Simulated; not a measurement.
Runs of the program on SBr3. The structure is tetragonal, space group I4/mmm (No. 139). The conventional cell has a = 3.883 Å, b = 3.883 Å, c = 16.241 Å, α = 90.00°, β = 90.00°, γ = 90.00°. Around Br (site symmetry 4/mmm) lie 4 S at 2.75 Å. Around Br (site symmetry -4m2) lie 4 Br at 2.75 Å. Around S (site symmetry 4/mmm) lie 4 Br at 2.75 Å. The cell comes from a database or a generator and needn't be the stable form of this composition.

```csv
task,level,potentials or basis,cell,cutoff (eV),smearing,gap on the mesh (eV),pressure (GPa),relaxed volume (Å³/atom)
relaxation of cell and atoms,r2SCAN+D3(BJ),built-in PAW,relaxed,500,fermi-dirac 0.05 eV,none,0.0,26.10
density of states,PBEsol,PseudoDojo stringent (PBEsol files),as given,1034,methfessel-paxton 0.1 eV,none,(a),-
relaxation of cell and atoms,r2SCAN,built-in PAW,relaxed,500,fermi-dirac 0.05 eV,none,0.0,(b)
relaxation of cell and atoms,r2SCAN+rVV10,built-in PAW,relaxed,500,fermi-dirac 0.05 eV,none,0.0,25.76
relaxation of cell and atoms,r2SCAN+D3(BJ)+ATM,built-in PAW,relaxed,500,fermi-dirac 0.05 eV,none,0.0,26.30
```

Alike in all rows: no spin polarisation; k mesh 10 × 10 × 10.

**Question.** Fill in the values left out.

**Answer.** (a) -1.9; (b) 27.39.

Caveats: an odd number of electrons without spin polarisation forces a metal; a magnetic or distorted state may lie lower; the plane-wave basis is chosen anew once the cell has moved, so the energies of steps on either side of that aren't comparable (some runs); the PAW data sets come from PBE, with cores solved anew for the run's functional, which leaves a small shift of forces and pressure (some runs); pairwise dispersion overbinds metals, which lowers pressure and volume (some runs); the density of states is complete only up to the lowest level of the last band computed (some runs); the volume moved by over 15 % (some runs).

A k mesh can miss the band edges, and the runs leave out spin-orbit coupling on Br.

A gap of «none» marks a metal or a gap under the smearing width.

Not every run made on this cell is shown here.

Time and hardware: 5 timed runs behind this (inputs of 4 atoms) took 1.9 to 3 min of wall time each (median 2.2 min), on 2 threads of Arm Neoverse N1 or Arm Neoverse V1. For example: r2SCAN+D3(BJ) cell relaxation, 1.9 min; r2SCAN cell relaxation, 2.2 min. Launch command of the longest: `dft run input.yaml --threads 2 --pin off --max-ram 5632MiB --backend cpu --events-out ev --progress --plain --runs-dir out`. Each time covers all that its run computed. The hosts were shared with other jobs. The program was a development build.
